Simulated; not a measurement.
# CaMg: single points about a listed cell

How do energy, forces, pressure and gap of CaMg change under moves of single atoms, random distortions, further strains and shifts, other functionals? Each case is one self-consistent run.

Program: an electronic-structure code. Level of theory: DFT PBEsol, scalar-relativistic, plane waves, PAW. These are calculated values, not measurements.

### 1 The system as given

Symmetry: Pm-3m, No. 221, cubic system. The conventional cell has a = 3.966 Å, b = 3.966 Å, c = 3.966 Å, α = 90.00°, β = 90.00°, γ = 90.00°. Around Ca (site symmetry m-3m) lie 8 Mg at 3.43 Å. Mg (site symmetry m-3m) is surrounded by 8 Ca at 3.43 Å.

As a file:

```cif
data_structure
_symmetry_space_group_name_H-M 'P 1'
_symmetry_Int_Tables_number 1
_cell_length_a 3.9661
_cell_length_b 3.9661
_cell_length_c 3.9661
_cell_angle_alpha 90.000
_cell_angle_beta 90.000
_cell_angle_gamma 90.000
_cell_volume 62.39
loop_
_atom_site_label
_atom_site_type_symbol
_atom_site_fract_x
_atom_site_fract_y
_atom_site_fract_z
_atom_site_occupancy
Ca1 Ca 0.00000 0.00000 0.00000 1
Mg1 Mg 0.50000 0.50000 0.50000 1
```

The structure comes from the Materials Project (structure only).

### 2 A distortion of lower symmetry

What differs from the listed cell: strain xx, yy, zz, yz, xz, xy = -7.2, -1.2, -1.2, +0.0, +0.0, +0.0 %.

input.yaml reads:

```yaml
crystal:
  lattice:
    - [3.6789499474, 0.0, 0.0]
    - [0.0, 3.9169182274, 0.0]
    - [0.0, 0.0, 3.9169182274]
  atoms:
    - { symbol: Ca, position: [0.0, 0.0, 0.0] }
    - { symbol: Mg, position: [0.5, 0.5, 0.5] }
basis:
  ecutwfc: 420
kpoints:
  mp_grid: { grid: [10, 10, 10] }
hamiltonian:
  xc: pbesol
scf:
  occupations: { method: gaussian, width: 0.1 }
output:
  forces: true
  stress: true
  eigenvalues: true
  populations: true
```

Run with:

```sh
dft run input.yaml --threads 1 --pin off --max-ram 1331MiB --backend cpu --events-out ev --progress --plain --runs-dir out
```

Output (excerpt; [...] marks lines left out):

```text
Warning: RAYON_NUM_THREADS=1 ignored (pool sized by the plan → 1); use --threads N
[...]
Pseudopotentials: kind: paw
Pseudopotential: Ca, paw, valence charge 10, recommended cutoff 420 eV (normal), Ca.paw
Pseudopotential: Mg, paw, valence charge 10, recommended cutoff 420 eV (normal), Mg.paw
Functional definition: PBEsol
[...]
Crystal: 2 atoms, lattice volume = 56.443 Å³
Basis set: ecut = 420 eV, 1101 PW (Γ), exchange–correlation on 50×54×54 points (8 copies of the dense FFT grid, shifted against one another)
Bands: 14, of which v1, the nominal top of the filled ones, is band 10 counted from 1 (9 counted from 0)
Symmetry: 16 space group operations
Space group: P4/mmm (ITA 123), of the structure as read, at distance tolerance 3.8e-5 Å
k-points: 126 of 1000
[...]
SCF iter   1: F=—  HF=-3705.937881 eV  |F-HF|=—  |Δ(HF+E_count)|=         —  Δρ=2.20e-3  dr2=2.91e-3  ethr=1.77e-3  ⟨swp⟩=6.0  Hψ=10787  notcnv=0
[...]
SCF iter   6: F=-3705.936613 eV  HF=-3705.936613 eV  |F-HF|=2.90e-8  |Δ(HF+E_count)|=   5.97e-8  Δρ=7.25e-6  dr2=4.16e-8  ethr=5.00e-10  ⟨swp⟩=5.2  Hψ=7781  notcnv=0
[...]
SCF converged after 6 iterations
Free energy (F): -3705.936613 eV
[...]
E sigma→0 (E₀):  -3705.932655 eV
Entropy (-TS):   -0.007915 eV (-3.957 meV/atom)
Fermi energy:    5.977136 eV
[...]
--- Forces (eV/Å), atoms counted from 1 ---
  atom   1  Ca     0.00000000     0.00000000     0.00000000
  atom   2  Mg     0.00000000    -0.00000000     0.00000000
[...]
--- Stress (GPa, compression-positive) ---
        2.891816      -0.000000      -0.000000
       -0.000000       1.657117       0.000000
       -0.000000       0.000000       1.657117
  P = ⅓ Tr σ = 2.0687 GPa (20.687 kbar)
--- Band table (eV; the first three rows and the last of 126) ---
  k-point 0: bands = ["-69.3171", "-36.2602", "-36.2602", "-36.2573", "-35.0748", "-16.1443", "-16.1443", "-16.1258", "0.6209", "6.8851", "7.0164", "9.9269", "10.0139", "10.0139"]
[...]
--- Löwdin populations: 2 sites ---
  site symbol       q [e]
     0     Ca      9.3232
     1     Mg      9.5451
  spilling = 0.056582 (of n_electrons = 20.000000)
```

Wall time 5.4 s (1 thread of an x86-64 CPU, shared host); peak memory 0.44 GiB.

Site by site:

```csv
atom,Löwdin electrons
Ca1,9.32
Mg2,9.55
```

The Löwdin counts miss 1.13 of the 20 electrons, which the atomic orbitals do not span, so they are no charges.

### 3 A random distortion, cell strained

Against the listed cell: strain xx, yy, zz, yz, xz, xy = +4.5, +5.2, +4.4, +0.1, -0.2, +0.1 %; atoms moved by 0.03 Å root mean square, at most 0.03 Å.

input.yaml reads:

```yaml
crystal:
  lattice:
    - [4.1461610038, 0.0057905615, -0.0097963609]
    - [0.0057905615, 4.1732497264, 0.0057905615]
    - [-0.0097963609, 0.0057905615, 4.1408463789]
  atoms:
    - { symbol: Ca, position: [-0.0046972647, 0.002188527, 0.0055091376] }
    - { symbol: Mg, position: [0.5046972647, 0.497811473, 0.4944908624] }
basis:
  ecutwfc: 420
kpoints:
  mp_grid: { grid: [10, 10, 10] }
hamiltonian:
  xc: pbesol
scf:
  occupations: { method: gaussian, width: 0.1 }
output:
  forces: true
  stress: true
  eigenvalues: true
```

Run with:

```sh
dft run input.yaml --threads 1 --pin off --max-ram 1331MiB --backend cpu --events-out ev --progress --plain --runs-dir out
```

Output (excerpt; [...] marks lines left out):

```text
Warning: RAYON_NUM_THREADS=1 ignored (pool sized by the plan → 1); use --threads N
[...]
Pseudopotentials: kind: paw
Pseudopotential: Ca, paw, valence charge 10, recommended cutoff 420 eV (normal), Ca.paw
Pseudopotential: Mg, paw, valence charge 10, recommended cutoff 420 eV (normal), Mg.paw
Functional definition: PBEsol
[...]
Crystal: 2 atoms, lattice volume = 71.648 Å³
Basis set: ecut = 420 eV, 1363 PW (Γ), exchange–correlation on 60×60×60 points (8 copies of the dense FFT grid, shifted against one another)
Bands: 14, of which v1, the nominal top of the filled ones, is band 10 counted from 1 (9 counted from 0)
Symmetry: 1 space group operations
Space group: P1 (ITA 1), of the structure as read, at distance tolerance 4.2e-5 Å
k-points: 504 of 1000 (time reversal used)
[...]
SCF iter   1: F=—  HF=-3705.837359 eV  |F-HF|=—  |Δ(HF+E_count)|=         —  Δρ=1.66e-3  dr2=1.67e-3  ethr=1.77e-3  ⟨swp⟩=6.0  Hψ=44769  notcnv=0
[...]
SCF iter   6: F=-3705.836533 eV  HF=-3705.836533 eV  |F-HF|=2.05e-8  |Δ(HF+E_count)|=   3.91e-7  Δρ=5.32e-6  dr2=3.31e-8  ethr=5.00e-10  ⟨swp⟩=6.0  Hψ=34399  notcnv=0
[...]
SCF converged after 6 iterations
Free energy (F): -3705.836533 eV
[...]
E sigma→0 (E₀):  -3705.831194 eV
Entropy (-TS):   -0.010677 eV (-5.338 meV/atom)
Fermi energy:    4.266921 eV
[...]
--- Forces (eV/Å), atoms counted from 1 ---
  atom   1  Ca     0.05409420    -0.02577140    -0.06305690
  atom   2  Mg    -0.05409936     0.02577427     0.06306277
[...]
--- Stress (GPa, compression-positive) ---
       -3.210225      -0.057326       0.068090
       -0.057326      -3.276141      -0.043381
        0.068090      -0.043381      -3.198780
  P = ⅓ Tr σ = -3.2284 GPa (-32.284 kbar)
--- Band table (eV; the first three rows and the last of 504) ---
  k-point 0: bands = ["-71.4630", "-38.4046", "-38.4040", "-38.4039", "-37.4440", "-18.4903", "-18.4893", "-18.4890", "-0.5124", "5.3335", "5.3461", "7.6810", "7.6961", "7.7151"]
[...]
```

It took 38 s on 1 thread of an x86-64 CPU, shared host; peak memory 0.86 GiB.

### 4 Another functional, on a distorted cell: r2SCAN

What differs from the listed cell: strain xx, yy, zz, yz, xz, xy = -0.2, -0.2, -0.2, +0.0, +0.0, +0.0 %.

input.yaml reads:

```yaml
crystal:
  lattice:
    - [3.9588403061, 0.0, 0.0]
    - [0.0, 3.9588403061, 0.0]
    - [0.0, 0.0, 3.9588403061]
  atoms:
    - { symbol: Ca, position: [0.0, 0.0, 0.0] }
    - { symbol: Mg, position: [0.5, 0.5, 0.5] }
basis:
  ecutwfc: 500
kpoints:
  mp_grid: { grid: [10, 10, 10] }
hamiltonian:
  xc: r2scan
scf:
  occupations: { method: gaussian, width: 0.1 }
output:
  forces: true
  stress: true
  eigenvalues: true
```

Run with:

```sh
dft run input.yaml --threads 1 --pin off --max-ram 1331MiB --backend cpu --events-out ev --progress --plain --runs-dir out
```

Output (excerpt; [...] marks lines left out):

```text
Warning: RAYON_NUM_THREADS=1 ignored (pool sized by the plan → 1); use --threads N
[...]
Pseudopotentials: kind: paw
Pseudopotential: Ca, paw, valence charge 10, recommended cutoff 500 eV (meta_gga), Ca.paw
Pseudopotential: Mg, paw, valence charge 10, recommended cutoff 500 eV (meta_gga), Mg.paw
Functional definition: r2SCAN
[...]
Crystal: 2 atoms, lattice volume = 62.045 Å³
Basis set: ecut = 500 eV, 1575 PW (Γ), exchange–correlation on 120×120×120 points (64 copies of the dense FFT grid, shifted against one another)
Bands: 14, of which v1, the nominal top of the filled ones, is band 10 counted from 1 (9 counted from 0)
Symmetry: 48 space group operations
Space group: Pm-3m (ITA 221), of the structure as read, at distance tolerance 4.0e-5 Å
k-points: 56 of 1000
[...]
SCF iter   1: F=—  HF=-3748.216865 eV  |F-HF|=—  |Δ(HF+E_count)|=         —  Δρ=6.02e-3  dr2=1.50e-2  dr2_τ=1.86e-3  ethr=1.77e-3  ⟨swp⟩=6.0  Hψ=4855  notcnv=0
[...]
SCF iter   6: F=-3748.246000 eV  HF=-3748.246000 eV  |F-HF|=9.51e-9  |Δ(HF+E_count)|=   3.12e-7  Δρ=5.95e-6  dr2=2.27e-8  dr2_τ=9.16e-10  ethr=5.00e-10  ⟨swp⟩=6.4  Hψ=3698  notcnv=0
[...]
SCF converged after 6 iterations
Free energy (F): -3748.246000 eV
[...]
E sigma→0 (E₀):  -3748.240865 eV
Entropy (-TS):   -0.010270 eV (-5.135 meV/atom)
Fermi energy:    5.311915 eV
[...]
--- Forces (eV/Å), atoms counted from 1 ---
  atom   1  Ca    -0.00000000     0.00000000     0.00000000
  atom   2  Mg     0.00000000    -0.00000000     0.00000000
[...]
--- Stress (GPa, compression-positive) ---
        0.260033       0.000000       0.000000
        0.000000       0.260033       0.000000
        0.000000       0.000000       0.260033
  P = ⅓ Tr σ = 0.2600 GPa (2.600 kbar)
--- Band table (eV; the first three rows and the last of 56) ---
  k-point 0: bands = ["-73.4397", "-38.5366", "-38.5366", "-38.5366", "-37.9116", "-18.0028", "-18.0028", "-18.0028", "-0.1186", "6.5502", "6.5502", "9.6119", "9.6119", "9.6119"]
[...]
```

Run time: 5.2 s. Hardware: 1 thread of an x86-64 CPU, shared host; peak memory 0.55 GiB.

### 5 One atom moved

Against the listed cell: atom 1 (Ca) moved by 0.04 Å.

input.yaml reads:

```yaml
crystal:
  lattice:
    - [3.966138, 0.0, 0.0]
    - [0.0, 3.966138, 0.0]
    - [0.0, 0.0, 3.966138]
  atoms:
    - { symbol: Ca, position: [-0.0054158479, 0.0080178753, 0.0059251594] }
    - { symbol: Mg, position: [0.5, 0.5, 0.5] }
basis:
  ecutwfc: 420
kpoints:
  mp_grid: { grid: [10, 10, 10] }
hamiltonian:
  xc: pbesol
scf:
  occupations: { method: gaussian, width: 0.1 }
output:
  forces: true
  stress: true
  eigenvalues: true
```

Run with:

```sh
dft run input.yaml --threads 1 --pin off --max-ram 1331MiB --backend cpu --events-out ev --progress --plain --runs-dir out
```

Output (excerpt; [...] marks lines left out):

```text
Warning: RAYON_NUM_THREADS=1 ignored (pool sized by the plan → 1); use --threads N
[...]
Pseudopotentials: kind: paw
Pseudopotential: Ca, paw, valence charge 10, recommended cutoff 420 eV (normal), Ca.paw
Pseudopotential: Mg, paw, valence charge 10, recommended cutoff 420 eV (normal), Mg.paw
Functional definition: PBEsol
[...]
Crystal: 2 atoms, lattice volume = 62.388 Å³
Basis set: ecut = 420 eV, 1213 PW (Γ), exchange–correlation on 54×54×54 points (8 copies of the dense FFT grid, shifted against one another)
Bands: 14, of which v1, the nominal top of the filled ones, is band 10 counted from 1 (9 counted from 0)
Symmetry: 1 space group operations
Space group: P1 (ITA 1), of the structure as read, at distance tolerance 4.0e-5 Å
k-points: 504 of 1000 (time reversal used)
[...]
SCF iter   1: F=—  HF=-3705.963258 eV  |F-HF|=—  |Δ(HF+E_count)|=         —  Δρ=1.83e-3  dr2=1.79e-3  ethr=1.77e-3  ⟨swp⟩=5.9  Hψ=43505  notcnv=0
[...]
SCF iter   6: F=-3705.962425 eV  HF=-3705.962425 eV  |F-HF|=4.68e-9  |Δ(HF+E_count)|=   1.00e-8  Δρ=4.62e-6  dr2=1.19e-8  ethr=5.00e-10  ⟨swp⟩=5.1  Hψ=29987  notcnv=0
[...]
SCF converged after 6 iterations
Free energy (F): -3705.962425 eV
[...]
E sigma→0 (E₀):  -3705.957595 eV
Entropy (-TS):   -0.009660 eV (-4.830 meV/atom)
Fermi energy:    5.204355 eV
[...]
--- Forces (eV/Å), atoms counted from 1 ---
  atom   1  Ca     0.04649386    -0.06877505    -0.05085928
  atom   2  Mg    -0.04649857     0.06878199     0.05086440
[...]
--- Stress (GPa, compression-positive) ---
       -0.772380      -0.009395      -0.006948
       -0.009395      -0.776999       0.010277
       -0.006948       0.010277      -0.773144
  P = ⅓ Tr σ = -0.7742 GPa (-7.742 kbar)
--- Band table (eV; the first three rows and the last of 504) ---
  k-point 0: bands = ["-70.2639", "-37.2057", "-37.2056", "-37.2055", "-36.1046", "-17.1627", "-17.1625", "-17.1625", "0.1019", "6.2523", "6.2524", "9.0436", "9.0495", "9.0514"]
[...]
```

Wall time 30 s (1 thread of an x86-64 CPU, shared host); peak memory 0.79 GiB.

### 6 Results

```
step                                             case  energy (meV/atom)  pressure (GPa)  largest force (eV/Å)  gap on the mesh (eV)
   2                   a distortion of lower symmetry               +0.0             2.1                  0.00                  0.00
   3               a random distortion, cell strained              +50.7            -3.2                  0.09                  0.00
   4  another functional, on a distorted cell: r2SCAN                n/a             0.3                  0.00                  0.00
   5                                   one atom moved              -12.5            -0.8                  0.10                  0.00
```

Energies are counted from step 2, with the smearing taken to zero. Other atoms or functionals have another zero of energy (n/a). A gap of 0.00 means none on the mesh at this level.

What this shows: Among the distorted cells of the listed formula and level the largest force, 0.10 eV/Å, comes in step 5, shared by 2 atoms. The distorted cells of the listed formula and level show no gap on the mesh.
